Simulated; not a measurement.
# C2H10AlClOSi: a short trajectory

What does C2H10AlClOSi do in its first 15 fs with a Langevin thermostat, with the temperature set to 1500 K?

Method: r2SCAN/def2-SVP; program: unnamed code, Gaussian basis.

### 1 The relaxed structure

An earlier PBE0-D4 in a triple-zeta def2 set relaxation fixed the geometry.

SMILES `[CH3][Al-]([CH3])([Cl])[OH+][SiH3]`, 16 atoms, charge 0, spin multiplicity 1.

Atoms are counted from 1 here; the program's logs count them from 0.

Bond lengths: C1–Al2 1.951 Å, C1–H7 1.095 Å, C1–H8 1.094 Å, C1–H9 1.095 Å, Al2–C3 1.958 Å, Al2–Cl4 2.174 Å, Al2–O5 1.996 Å, C3–H10 1.096 Å, C3–H11 1.094 Å, C3–H12 1.095 Å, O5–Si6 1.691 Å, O5–H13 0.969 Å, Si6–H14 1.479 Å, Si6–H15 1.475 Å, Si6–H16 1.480 Å. Angles: Al2–C1–H7 111.2°, Al2–C1–H8 112.0°, Al2–C1–H9 111.8°, H7–C1–H8 107.1°, H7–C1–H9 106.8°, H8–C1–H9 107.7°, C1–Al2–C3 122.2°, C1–Al2–Cl4 115.1°, C1–Al2–O5 104.8°, C3–Al2–Cl4 114.9°, C3–Al2–O5 102.3°, Cl4–Al2–O5 90.0°, Al2–C3–H10 112.6°, Al2–C3–H11 112.7°, Al2–C3–H12 110.3°, H10–C3–H11 107.9°, H10–C3–H12 106.3°, H11–C3–H12 106.7° and more.

### 2 Dynamics

The input, in.yaml:

```yaml
crystal:
  periodic: [false, false, false]
  atoms:
    - {symbol: C, position_ang: [-1.918600, -1.304820, -0.356953]}
    - {symbol: Al, position_ang: [-0.261215, -0.835582, 0.558619]}
    - {symbol: C, position_ang: [1.499591, -1.219651, -0.206339]}
    - {symbol: Cl, position_ang: [-0.353184, -0.918640, 2.728619]}
    - {symbol: O, position_ang: [-0.266358, 1.159386, 0.633732]}
    - {symbol: Si, position_ang: [0.552447, 2.270944, -0.343488]}
    - {symbol: H, position_ang: [-2.065490, -2.389513, -0.376994]}
    - {symbol: H, position_ang: [-2.794976, -0.871403, 0.133308]}
    - {symbol: H, position_ang: [-1.917713, -0.966406, -1.398748]}
    - {symbol: H, position_ang: [1.589712, -0.886035, -1.246313]}
    - {symbol: H, position_ang: [2.315577, -0.765516, 0.364174]}
    - {symbol: H, position_ang: [1.684048, -2.299073, -0.213299]}
    - {symbol: H, position_ang: [-0.342957, 1.332364, 1.583804]}
    - {symbol: H, position_ang: [1.982380, 2.307987, 0.033117]}
    - {symbol: H, position_ang: [0.352322, 1.770162, -1.716500]}
    - {symbol: H, position_ang: [-0.078783, 3.593197, -0.132542]}
basis:
  gaussian: {orbitals: def2-SVP}
hamiltonian: {xc: {name: r2SCAN}}
md: {timestep: 0.5 fs, n_steps: 30, ensemble: nvt_langevin, temperature: 1500, initial_velocities: maxwell_boltzmann, friction: 0.01, seed: 513}
```

Launch:

```
$ dft run in.yaml --threads 4 --pin off --events-out ev --progress --plain --max-ram 11315MiB
```

Standard output:

```text
Functional definition: r2SCAN
  name "r2SCAN"
  cite "Furness, Kaplan, Ning, Perdew & Sun, J. Phys. Chem. Lett. 11, 8208 (2020) doi:10.1021/acs.jpclett.0c02405"
  cite "Furness, Kaplan, Ning, Perdew & Sun, J. Phys. Chem. Lett. 11, 9248 (2020) doi:10.1021/acs.jpclett.0c03077"
  parent r2scan
  parameter k0 = 0.174
  parameter k1 = 0.065
  parameter a1 = 4.9479
  exchange = r2scan_x(k0 = k0, k1 = k1, a1 = a1)
  correlation = r2scan_c
1623 factors; their error is unknown
mean field evaluation 1: about -31254.3995 eV, gradient 8.1e1 eV
mean field evaluation 2: about -31240.1800 eV, gradient 1.1e2 eV
mean field evaluation 4: about -31269.0999 eV, gradient 6.4e0 eV
mean field evaluation 8: about -31269.1929 eV, gradient 9.0e-2 eV
mean field evaluation 16: about -31269.1065 eV, gradient 6.6e-5 eV
mean field -31269.10652596 eV, -1149.1184698673 hartree, gradient 1.2e-5 eV, S^2 0.000000; 0 other end points of the search recorded, 0 dependent functions left out
the calculation of the forces begins
reference -31269.10653877 eV, -1149.1184703383 hartree; 37, 37 occupied and 109, 109 virtual orbitals, 1623 factors
md step     0: t =     0.00 fs  T =  1406.3 K  F+E_penalty+E_count = -31269.10652596 eV  E_kin = 2.908350 eV  (28 SCF iters)
these checks for a lower state are left out or cut short: starts, cluster_reference, orbital_swaps, neighbouring_geometries, increment
1623 factors; their error is unknown
mean field -31269.07976810 eV, -1149.1174865343 hartree, gradient 1.9e-5 eV, S^2 0.000000; 0 other end points of the search recorded, 0 dependent functions left out
the calculation of the forces begins
reference -31269.07978098 eV, -1149.1174870074 hartree; 37, 37 occupied and 109, 109 virtual orbitals, 1623 factors
md step     1: t =     0.50 fs  T =  1412.7 K  F+E_penalty+E_count = -31269.07976810 eV  E_kin = 2.921697 eV  (30 SCF iters)
these checks for a lower state are left out or cut short: starts, cluster_reference, orbital_swaps, neighbouring_geometries, increment
1623 factors; their error is unknown
mean field evaluation 32: about -31268.9408 eV, gradient 1.9e-5 eV
mean field -31268.94075952 eV, -1149.1123780631 hartree, gradient 1.9e-5 eV, S^2 0.000000; 0 other end points of the search recorded, 0 dependent functions left out
the calculation of the forces begins
reference -31268.94077245 eV, -1149.1123785382 hartree; 37, 37 occupied and 109, 109 virtual orbitals, 1623 factors
md step     2: t =     1.00 fs  T =  1329.2 K  F+E_penalty+E_count = -31268.94075952 eV  E_kin = 2.749019 eV  (30 SCF iters)
[... from here on, the SCF cycles and remarks between the steps are left out ...]
md step     3: t =     1.50 fs  T =  1232.6 K  F+E_penalty+E_count = -31268.72417348 eV  E_kin = 2.549113 eV  (31 SCF iters)
md step     4: t =     2.00 fs  T =  1037.0 K  F+E_penalty+E_count = -31268.48300619 eV  E_kin = 2.144653 eV  (30 SCF iters)
md step     5: t =     2.50 fs  T =   934.6 K  F+E_penalty+E_count = -31268.26433189 eV  E_kin = 1.932850 eV  (30 SCF iters)
md step     6: t =     3.00 fs  T =   830.7 K  F+E_penalty+E_count = -31268.09029515 eV  E_kin = 1.717983 eV  (30 SCF iters)
md step     7: t =     3.50 fs  T =   837.7 K  F+E_penalty+E_count = -31267.97704117 eV  E_kin = 1.732596 eV  (31 SCF iters)
md step     8: t =     4.00 fs  T =   843.1 K  F+E_penalty+E_count = -31267.91900155 eV  E_kin = 1.743632 eV  (31 SCF iters)
md step     9: t =     4.50 fs  T =   793.6 K  F+E_penalty+E_count = -31267.90966278 eV  E_kin = 1.641298 eV  (31 SCF iters)
md step    10: t =     5.00 fs  T =   861.8 K  F+E_penalty+E_count = -31267.94712019 eV  E_kin = 1.782261 eV  (31 SCF iters)
md step    11: t =     5.50 fs  T =   859.7 K  F+E_penalty+E_count = -31268.00097036 eV  E_kin = 1.777919 eV  (31 SCF iters)
md step    12: t =     6.00 fs  T =   911.5 K  F+E_penalty+E_count = -31268.04326857 eV  E_kin = 1.885050 eV  (31 SCF iters)
md step    13: t =     6.50 fs  T =   939.0 K  F+E_penalty+E_count = -31268.06359835 eV  E_kin = 1.942010 eV  (31 SCF iters)
md step    14: t =     7.00 fs  T =   980.9 K  F+E_penalty+E_count = -31268.05841020 eV  E_kin = 2.028748 eV  (31 SCF iters)
md step    15: t =     7.50 fs  T =  1028.4 K  F+E_penalty+E_count = -31268.03395848 eV  E_kin = 2.126997 eV  (31 SCF iters)
md step    16: t =     8.00 fs  T =   986.6 K  F+E_penalty+E_count = -31267.98340488 eV  E_kin = 2.040395 eV  (31 SCF iters)
md step    17: t =     8.50 fs  T =  1021.4 K  F+E_penalty+E_count = -31267.92736939 eV  E_kin = 2.112400 eV  (31 SCF iters)
md step    18: t =     9.00 fs  T =   990.8 K  F+E_penalty+E_count = -31267.89567545 eV  E_kin = 2.049078 eV  (30 SCF iters)
md step    19: t =     9.50 fs  T =   961.6 K  F+E_penalty+E_count = -31267.91616886 eV  E_kin = 1.988819 eV  (31 SCF iters)
md step    20: t =    10.00 fs  T =  1042.3 K  F+E_penalty+E_count = -31267.98100361 eV  E_kin = 2.155730 eV  (31 SCF iters)
md step    21: t =    10.50 fs  T =  1129.5 K  F+E_penalty+E_count = -31268.05286219 eV  E_kin = 2.335991 eV  (30 SCF iters)
md step    22: t =    11.00 fs  T =  1189.8 K  F+E_penalty+E_count = -31268.09878790 eV  E_kin = 2.460789 eV  (31 SCF iters)
md step    23: t =    11.50 fs  T =  1199.6 K  F+E_penalty+E_count = -31268.09117568 eV  E_kin = 2.480913 eV  (31 SCF iters)
md step    24: t =    12.00 fs  T =  1203.9 K  F+E_penalty+E_count = -31268.02908203 eV  E_kin = 2.489795 eV  (30 SCF iters)
md step    25: t =    12.50 fs  T =  1160.4 K  F+E_penalty+E_count = -31267.94025720 eV  E_kin = 2.399957 eV  (31 SCF iters)
md step    26: t =    13.00 fs  T =  1194.0 K  F+E_penalty+E_count = -31267.85485463 eV  E_kin = 2.469411 eV  (31 SCF iters)
md step    27: t =    13.50 fs  T =  1167.1 K  F+E_penalty+E_count = -31267.76975546 eV  E_kin = 2.413787 eV  (31 SCF iters)
md step    28: t =    14.00 fs  T =  1140.3 K  F+E_penalty+E_count = -31267.66821392 eV  E_kin = 2.358286 eV  (31 SCF iters)
md step    29: t =    14.50 fs  T =  1088.8 K  F+E_penalty+E_count = -31267.52196291 eV  E_kin = 2.251813 eV  (32 SCF iters)
these checks for a lower state are left out or cut short: starts, cluster_reference, orbital_swaps, neighbouring_geometries, increment
1623 factors; their error is unknown
mean field -31267.34641206 eV, -1149.0537868747 hartree, gradient 7.8e-6 eV, S^2 0.000000; 0 other end points of the search recorded, 0 dependent functions left out
the calculation of the forces begins
reference -31267.34642478 eV, -1149.0537873421 hartree; 37, 37 occupied and 109, 109 virtual orbitals, 1623 factors
1623 factors; their error is unknown
mean field evaluation 256: about -31267.4355 eV, gradient 5.7e-1 eV
mean field -31267.34641206 eV, -1149.0537868747 hartree, gradient 9.2e-6 eV, S^2 0.000000; 1 other end points of the search recorded, 0 dependent functions left out
the calculation of the forces begins
reference -31267.34642478 eV, -1149.0537873421 hartree; 37, 37 occupied and 109, 109 virtual orbitals, 1623 factors
md step    30: t =    15.00 fs  T =   935.2 K  F+E_penalty+E_count = -31267.34641206 eV  E_kin = 1.934066 eV  (30 SCF iters)
Total energy: -31267.34642478 eV, -1149.0537873421 hartree
Atom 0 at    -1.902916    -1.345455    -0.455596 Å, force    -1.231166    -0.523626    -0.511944 eV/Å
Atom 1 at    -0.289244    -0.745446     0.495182 Å, force     0.821903     0.267292     1.347900 eV/Å
Atom 2 at     1.629117    -1.177593    -0.203230 Å, force    -1.412573     1.154006    -1.114962 eV/Å
Atom 3 at    -0.313677    -0.913030     2.817805 Å, force    -0.091253    -0.103602    -1.337192 eV/Å
Atom 4 at    -0.394365     1.242061     0.726067 Å, force     1.903608    -1.585978    -4.256573 eV/Å
Atom 5 at     0.659156     2.186038    -0.394004 Å, force    -1.954262    -0.753719     0.341235 eV/Å
Atom 6 at    -1.667431    -2.395595    -0.878786 Å, force    -0.317637     1.372204     0.232350 eV/Å
Atom 7 at    -2.647546    -1.608848     0.440266 Å, force     0.847511     0.926144    -2.055292 eV/Å
Atom 8 at    -2.337605    -0.643496    -1.380863 Å, force     0.786020    -1.852709     2.617478 eV/Å
Atom 9 at     2.128042    -0.303355    -0.916753 Å, force    -0.987622    -2.677064     1.550295 eV/Å
Atom 10 at     2.201411    -1.375360     0.726933 Å, force     0.207412     0.080531    -0.532144 eV/Å
Atom 11 at     1.309273    -2.179414    -0.716154 Å, force     1.191725     1.638977     0.316371 eV/Å
Atom 12 at    -0.522779     1.632519     1.543683 Å, force    -0.511453     1.094157     3.209172 eV/Å
Atom 13 at     2.123994     2.262488    -0.203826 Å, force     0.012011    -0.268602     0.146085 eV/Å
Atom 14 at     0.149866     1.658471    -1.709756 Å, force     0.508396     0.147792     0.277497 eV/Å
Atom 15 at    -0.053431     3.395695    -0.016295 Å, force     0.227382     1.084197    -0.230277 eV/Å
Dipole moment:     0.210815     0.976883    -0.595242 e Å
```

Wall time 2 min (4 threads of Arm Neoverse V2, shared host).

### 3 Frames and traces

One row in 2; energies are counted from the first frame:

| time (fs) | T (K) | potential (meV) | C1–H9 (Å) |
| --- | --- | --- | --- |
| 0.0 | 1406 | 0.0 | 1.095 |
| 1.0 | 1329 | 165.8 | 1.162 |
| 2.0 | 1037 | 623.5 | 1.221 |
| 3.0 | 831 | 1016.2 | 1.256 |
| 4.0 | 843 | 1187.5 | 1.261 |
| 5.0 | 862 | 1159.4 | 1.229 |
| 6.0 | 911 | 1063.3 | 1.166 |
| 7.0 | 981 | 1048.1 | 1.086 |
| 8.0 | 987 | 1123.1 | 1.011 |
| 9.0 | 991 | 1210.9 | 0.981 |
| 10.0 | 1042 | 1125.5 | 1.008 |
| 11.0 | 1190 | 1007.7 | 1.076 |
| 12.0 | 1204 | 1077.4 | 1.156 |
| 13.0 | 1194 | 1251.7 | 1.217 |
| 14.0 | 1140 | 1438.3 | 1.246 |
| 15.0 | 935 | 1760.1 | 1.240 |

Positions (Å) and forces (eV/Å) at 15.0 fs:

```xyz
16

C    -1.903   -1.345   -0.456   -1.231   -0.524   -0.512
Al   -0.289   -0.745    0.495    0.822    0.267    1.348
C     1.629   -1.178   -0.203   -1.413    1.154   -1.115
Cl   -0.314   -0.913    2.818   -0.091   -0.104   -1.337
O    -0.394    1.242    0.726    1.904   -1.586   -4.257
Si    0.659    2.186   -0.394   -1.954   -0.754    0.341
H    -1.667   -2.396   -0.879   -0.318    1.372    0.232
H    -2.648   -1.609    0.440    0.848    0.926   -2.055
H    -2.338   -0.643   -1.381    0.786   -1.853    2.617
H     2.128   -0.303   -0.917   -0.988   -2.677    1.550
H     2.201   -1.375    0.727    0.207    0.081   -0.532
H     1.309   -2.179   -0.716    1.192    1.639    0.316
H    -0.523    1.633    1.544   -0.511    1.094    3.209
H     2.124    2.262   -0.204    0.012   -0.269    0.146
H     0.150    1.658   -1.710    0.508    0.148    0.277
H    -0.053    3.396   -0.016    0.227    1.084   -0.230
```

### 4 Results

```
                         quantity                            value
                           length               30 steps of 0.5 fs
temperature, first and last frame                      1406, 935 K
         temperature, second half  mean 1090 K, from 935 to 1204 K
           swing of the potential                         1760 meV
                   range of C1–H9                 0.981 to 1.262 Å
```

What this shows: The temperature starts at 1406 K and ranges from 794 to 1413 K; in so small a system it swings widely. C1–H9 swings most, by 0.28 Å; no bond breaks. A run of 15 fs gives no averages.
